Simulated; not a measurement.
**CH₇AlSi₂: inputs that go wrong**

4 inputs were typed for CH₇AlSi₂. Each is run as it stands; the log then has to tell whether the result can be used.

Computed with an electronic-structure code, Gaussian basis. Level: the settings change from run to run.

### 1 The molecule

An earlier PBE0-D4 in a triple-zeta def2 set relaxation fixed the geometry.

11 atoms, charge 0, spin multiplicity 1.

Atoms are counted from 1 here; the program's logs count them from 0.

Bond lengths: Si1–C2 1.811 Å, Si1–H5 1.487 Å, Si1–H6 1.483 Å, Si1–H7 1.588 Å, C2–Al3 2.034 Å, C2–Si4 1.890 Å, C2–H8 1.087 Å, Al3–Si4 2.324 Å, Al3–H9 1.576 Å, Si4–H10 1.487 Å, Si4–H11 1.490 Å. Angles: C2–Si1–H5 123.1°, C2–Si1–H6 116.4°, C2–Si1–H7 97.8°, H5–Si1–H6 110.2°, H5–Si1–H7 99.6°, H6–Si1–H7 105.3°, Si1–C2–Al3 84.0°, Si1–C2–Si4 113.4°, Si1–C2–H8 117.6°, Al3–C2–Si4 72.5°, Al3–C2–H8 135.8°, Si4–C2–H8 122.6°, C2–Al3–Si4 50.9°, C2–Al3–H9 137.3°, Si4–Al3–H9 159.3°, C2–Si4–Al3 56.6°, C2–Si4–H10 110.7°, C2–Si4–H11 118.4° and more.

As a file:

```xyz
11
charge 0, multiplicity 1
Si   -0.92173    1.11610    0.22276
C     0.66878    0.46938   -0.35197
Al    0.45834   -0.82837    1.20003
Si    0.55188   -1.27083   -1.07913
H    -2.15330    1.10523   -0.61130
H    -0.87236    2.34720    1.04793
H    -1.27737   -0.05340    1.23586
H     1.41884    1.18833   -0.67099
H     0.84047   -0.87672    2.72874
H     1.86694   -1.70428   -1.62027
H    -0.51520   -1.54964   -2.08107
```

### 2 Try 1

Contents of in.yaml:

```yaml
crystal:
  periodic: [false, false, false]
  atoms:
    - {symbol: Si, position_ang: [-0.951761, 1.091940, 0.260381]}
    - {symbol: C, position_ang: [0.653312, 0.497062, -0.372202]}
    - {symbol: Al, position_ang: [0.478687, -0.850278, 1.245381]}
    - {symbol: Si, position_ang: [0.559162, -1.252959, -1.106990]}
    - {symbol: H, position_ang: [-2.170185, 1.118139, -0.643861]}
    - {symbol: H, position_ang: [-0.869661, 2.327911, 1.016779]}
    - {symbol: H, position_ang: [-1.269366, -0.064397, 1.250079]}
    - {symbol: H, position_ang: [1.416881, 1.196721, -0.664605]}
    - {symbol: H, position_ang: [0.844319, -0.874210, 2.742626]}
    - {symbol: H, position_ang: [1.882941, -1.750684, -1.621098]}
    - {symbol: H, position_ang: [-0.478971, -1.571279, -2.098288]}
basis:
  gaussian: {orbitals: aug-pcseg-2}
hamiltonian: {xc: {name: revPBE}}
accuracy: high
output: {forces: true}
```

Run with:

```
dft run in.yaml --threads 2 --pin off --events-out ev --progress --plain --max-ram 4352MiB
```

The program printed:

```text
Functional definition: revPBE
  name "revPBE"
  cite "Zhang & Yang, Phys. Rev. Lett. 80, 890 (1998) doi:10.1103/PhysRevLett.80.890"
  cite "Perdew, Burke & Ernzerhof, Phys. Rev. Lett. 77, 3865 (1996) doi:10.1103/PhysRevLett.77.3865"
  parameter kappa = 1.245
  parameter beta = 0.06672455060314922
  exchange = pbe_x(kappa = kappa, mu = beta*pi^2/3)
  correlation = pbe_c(beta = beta)
Error: with its integrals the run needs 4.59 GiB of memory, and 4.25 GiB are given
refused for memory
```

It took 0.25 s on 2 threads of Arm Neoverse V1, shared host.

What is wrong: The run ended at the input check. Its message: «with its integrals the run needs 4.59 GiB of memory, and 4.25 GiB are given» The memory limit is under what the program plans for this job. It asks for 4.59 GiB, and 4.25 GiB are there. Remedy: raise the memory limit. Its coordinates are also moved off the relaxed structure.

### 3 Try 2

Contents of in.yaml:

```yaml
crystal:
  periodic: [false, false, false]
  atoms:
    - {symbol: Si, position_ang: [-1.086631, 0.919960, 0.045214]}
    - {symbol: C, position_ang: [0.569188, 0.320461, -0.303904]}
    - {symbol: Al, position_ang: [0.412369, -0.902990, 1.167298]}
    - {symbol: Si, position_ang: [0.606905, -1.065435, -0.997861]}
    - {symbol: H, position_ang: [-2.080405, 1.170317, -0.504792]}
    - {symbol: H, position_ang: [-0.818557, 2.370111, 0.922036]}
    - {symbol: H, position_ang: [-1.214614, 0.166344, 1.220921]}
    - {symbol: H, position_ang: [1.348609, 1.011009, -0.722174]}
    - {symbol: H, position_ang: [0.399841, -0.919036, 2.859668]}
    - {symbol: H, position_ang: [1.940103, -1.814742, -1.616854]}
    - {symbol: H, position_ang: [-0.452767, -1.610654, -2.262390]}
basis:
  gaussian: {orbitals: cc-pVTZ-DK}
magnetization: {spin_polarized: true, initial_magnetization: 6}
hamiltonian: {xc: {name: PBE}}
output: {forces: true}
```

Same command.

The program printed, shortened:

```text
Functional definition: PBE
  name "PBE"
  cite "Perdew, Burke & Ernzerhof, Phys. Rev. Lett. 77, 3865 (1996) doi:10.1103/PhysRevLett.77.3865"
  parent pbe
[...]
1393 factors; their error is unknown
[...]
mean field -23517.11829422 eV, -864.2381568371 hartree, gradient 1.0e-5 eV, S^2 12.011009; 10 other end points of the search recorded, 0 dependent functions left out
[...]
reference -23517.11835056 eV, -864.2381589078 hartree; 30, 24 occupied and 200, 206 virtual orbitals, 1393 factors
Total energy: -23517.11835056 eV, -864.2381589078 hartree
Relativity: scalar
Atom 0 at    -1.086631     0.919960     0.045214 Å, force     8.002188    -2.418637     3.646641 eV/Å
Atom 1 at     0.569188     0.320461    -0.303904 Å, force     1.382433    10.846703     1.558561 eV/Å
Atom 2 at     0.412369    -0.902990     1.167298 Å, force     0.518994    -2.059466     4.755761 eV/Å
Atom 3 at     0.606905    -1.065435    -0.997861 Å, force    -0.180108   -11.185818    -8.309183 eV/Å
Atom 4 at    -2.080405     1.170317    -0.504792 Å, force   -10.143770     3.377857    -6.376331 eV/Å
Atom 5 at    -0.818557     2.370111     0.922036 Å, force     0.276308     0.775470     0.477804 eV/Å
Atom 6 at    -1.214614     0.166344     1.220921 Å, force    -0.894786    -0.903411     2.653811 eV/Å
Atom 7 at     1.348609     1.011009    -0.722174 Å, force     0.108631     0.031562     0.588157 eV/Å
Atom 8 at     0.399841    -0.919036     2.859668 Å, force     0.172904     0.448194     0.914919 eV/Å
Atom 9 at     1.940103    -1.814742    -1.616854 Å, force     0.010189     0.235383    -0.372990 eV/Å
Atom 10 at    -0.452767    -1.610654    -2.262390 Å, force     0.747017     0.852164     0.462849 eV/Å
Dipole moment:    -0.086057     0.271816    -0.398200 e Å
```

Wall time 37 s (2 threads of Arm Neoverse V1, shared host).

**Diagnosis.** The run converged, but a converged run isn't a right one. The spin is set far too high for this molecule. Its coordinates are also moved off the relaxed structure. It asks for 6 unpaired electrons; the ground state has 0. Its energy belongs to an excited spin state, not the ground state. To mend it, set initial_magnetization back to that of the ground state.

### 4 Try 3

Contents of in.yaml:

```yaml
crystal:
  periodic: [false, false, false]
  atoms:
    - {symbol: Si, position_ang: [-0.921729, 1.116100, 0.222761]}
    - {symbol: C, position_ang: [0.668781, 0.469382, -0.351970]}
    - {symbol: Al, position_ang: [0.458342, -0.828373, 1.200026]}
    - {symbol: Si, position_ang: [0.551875, -1.270826, -1.079128]}
    - {symbol: H, position_ang: [-2.153298, 1.105230, -0.611300]}
    - {symbol: H, position_ang: [-0.872357, 2.347199, 1.047926]}
    - {symbol: H, position_ang: [-1.277367, -0.053399, 1.235865]}
    - {symbol: H, position_ang: [1.418838, 1.188325, -0.670987]}
    - {symbol: H, position_ang: [0.840473, -0.876719, 2.728744]}
    - {symbol: H, position_ang: [1.866943, -1.704279, -1.620271]}
    - {symbol: H, position_ang: [-0.515201, -1.549638, -2.081066]}
basis:
  gaussian: {orbitals: def2-SVPD}
hamiltonian: {xc: {name: wB97X-V}}
accuracy: high
scf: {lower_state_search: off}
outputs: {forces: true}
output: {forces: true}
```

Launched as before.

The program printed:

```text
Error: YAML parse error: error: line 20 column 1: unknown field `outputs`, expected one of crystal, accuracy, basis, kpoints, hamiltonian, magnetization, projection, total_charge, correlation, batch, efield, external_charges, scf, relax, neb, saddle, md, ramp, phonons, dielectric, real_time, elastic, magnetic_configurations, gw, evaluate, workflow, output, checkpoint, execution
  --> <input>:20:1
   |
18 | accuracy: high
19 | scf: {lower_state_search: off}
20 | outputs: {forces: true}
   | ^ unknown field `outputs`, expected one of crystal, accuracy, basis, kpoints, hamiltonian, magnetization, projection, total_charge, correlation, batch, efield, external_charges, scf, relax, neb, saddle, md, ramp, phonons, dielectric, real_time, elastic, magnetic_configurations, gw, evaluate, workflow, output, checkpoint, execution
21 | output: {forces: true}
   |
```

It took 0.05 s on 2 threads of Arm Neoverse V1, shared host.

**Diagnosis.** The program refused the input. The input holds a key that doesn't belong there. 

### 5 Try 4

Contents of in.yaml:

```yaml
crystal:
  periodic: [false, false, false]
  atoms:
    - {symbol: Si, position_ang: [-0.881294, 1.093203, 0.234970]}
    - {symbol: C, position_ang: [0.746256, 0.510489, -0.277211]}
    - {symbol: Al, position_ang: [0.452896, -0.819797, 1.265585]}
    - {symbol: Si, position_ang: [0.660060, -1.194861, -0.988905]}
    - {symbol: H, position_ang: [-2.086136, 0.926579, -0.604442]}
    - {symbol: H, position_ang: [-0.915794, 2.430718, 1.082737]}
    - {symbol: H, position_ang: [-1.400012, -0.068127, 1.321484]}
    - {symbol: H, position_ang: [1.496747, 1.322469, -0.553979]}
    - {symbol: H, position_ang: [0.853036, -0.960660, 2.701808]}
    - {symbol: H, position_ang: [1.832233, -1.757883, -1.667147]}
    - {symbol: H, position_ang: [-0.489518, -1.553600, -1.953102]}
basis:
  gaussian: {orbitals: cc-pVTZ, final_grid: {core_spheres: 1, valence_spheres: 1, degree: 3}}
hamiltonian: {xc: {name: PBE}}
```

Launched as before.

The program printed, shortened:

```text
Functional definition: PBE
  name "PBE"
  cite "Perdew, Burke & Ernzerhof, Phys. Rev. Lett. 77, 3865 (1996) doi:10.1103/PhysRevLett.77.3865"
  parent pbe
[...]
1407 factors; their error is unknown
[...]
a density is far from that of the atoms, so the factors are made again for it
2192 factors; integrals over basis functions are off by at most 1.5e-4 eV
[...]
mean field -23735.60690835 eV, -872.2674653095 hartree, gradient 2.3e-5 eV, S^2 0.000000; 0 other end points of the search recorded, 0 dependent functions left out
reference -23735.60706493 eV, -872.2674710638 hartree; 27, 27 occupied and 203, 203 virtual orbitals, 2192 factors
Total energy: -23735.60706493 eV, -872.2674710638 hartree
```

Run time: 16 s. Hardware: 2 threads of Arm Neoverse V1, shared host; peak memory 0.69 GiB.

**Diagnosis.** The run converged, but a converged run isn't a right one. The integration grid is far too coarse. Its coordinates are also moved off the relaxed structure. Its energy carries the error of the grid. Cure: drop final_grid and take the default grid.

### 6 Summary

| try | level | ended | cause | time |
| --- | --- | --- | --- | --- |
| 1 | revPBE/aug-pcseg-2 | refused | the memory limit is under what the program plans for this job | 0.25 s |
| 2 | PBE/cc-pVTZ-DK | converged | the spin is set far too high for this molecule | 37 s |
| 3 | wB97X-V/def2-SVPD | refused | the input holds a key that doesn't belong there | 0.05 s |
| 4 | PBE/cc-pVTZ | converged | the integration grid is far too coarse | 16 s |

**Reading.** 2 refused, 2 converged. A refusal costs next to no computing time. The dangerous case is the input that converges on a wrong geometry, charge, spin, basis or grid: often only a look at the input shows it.
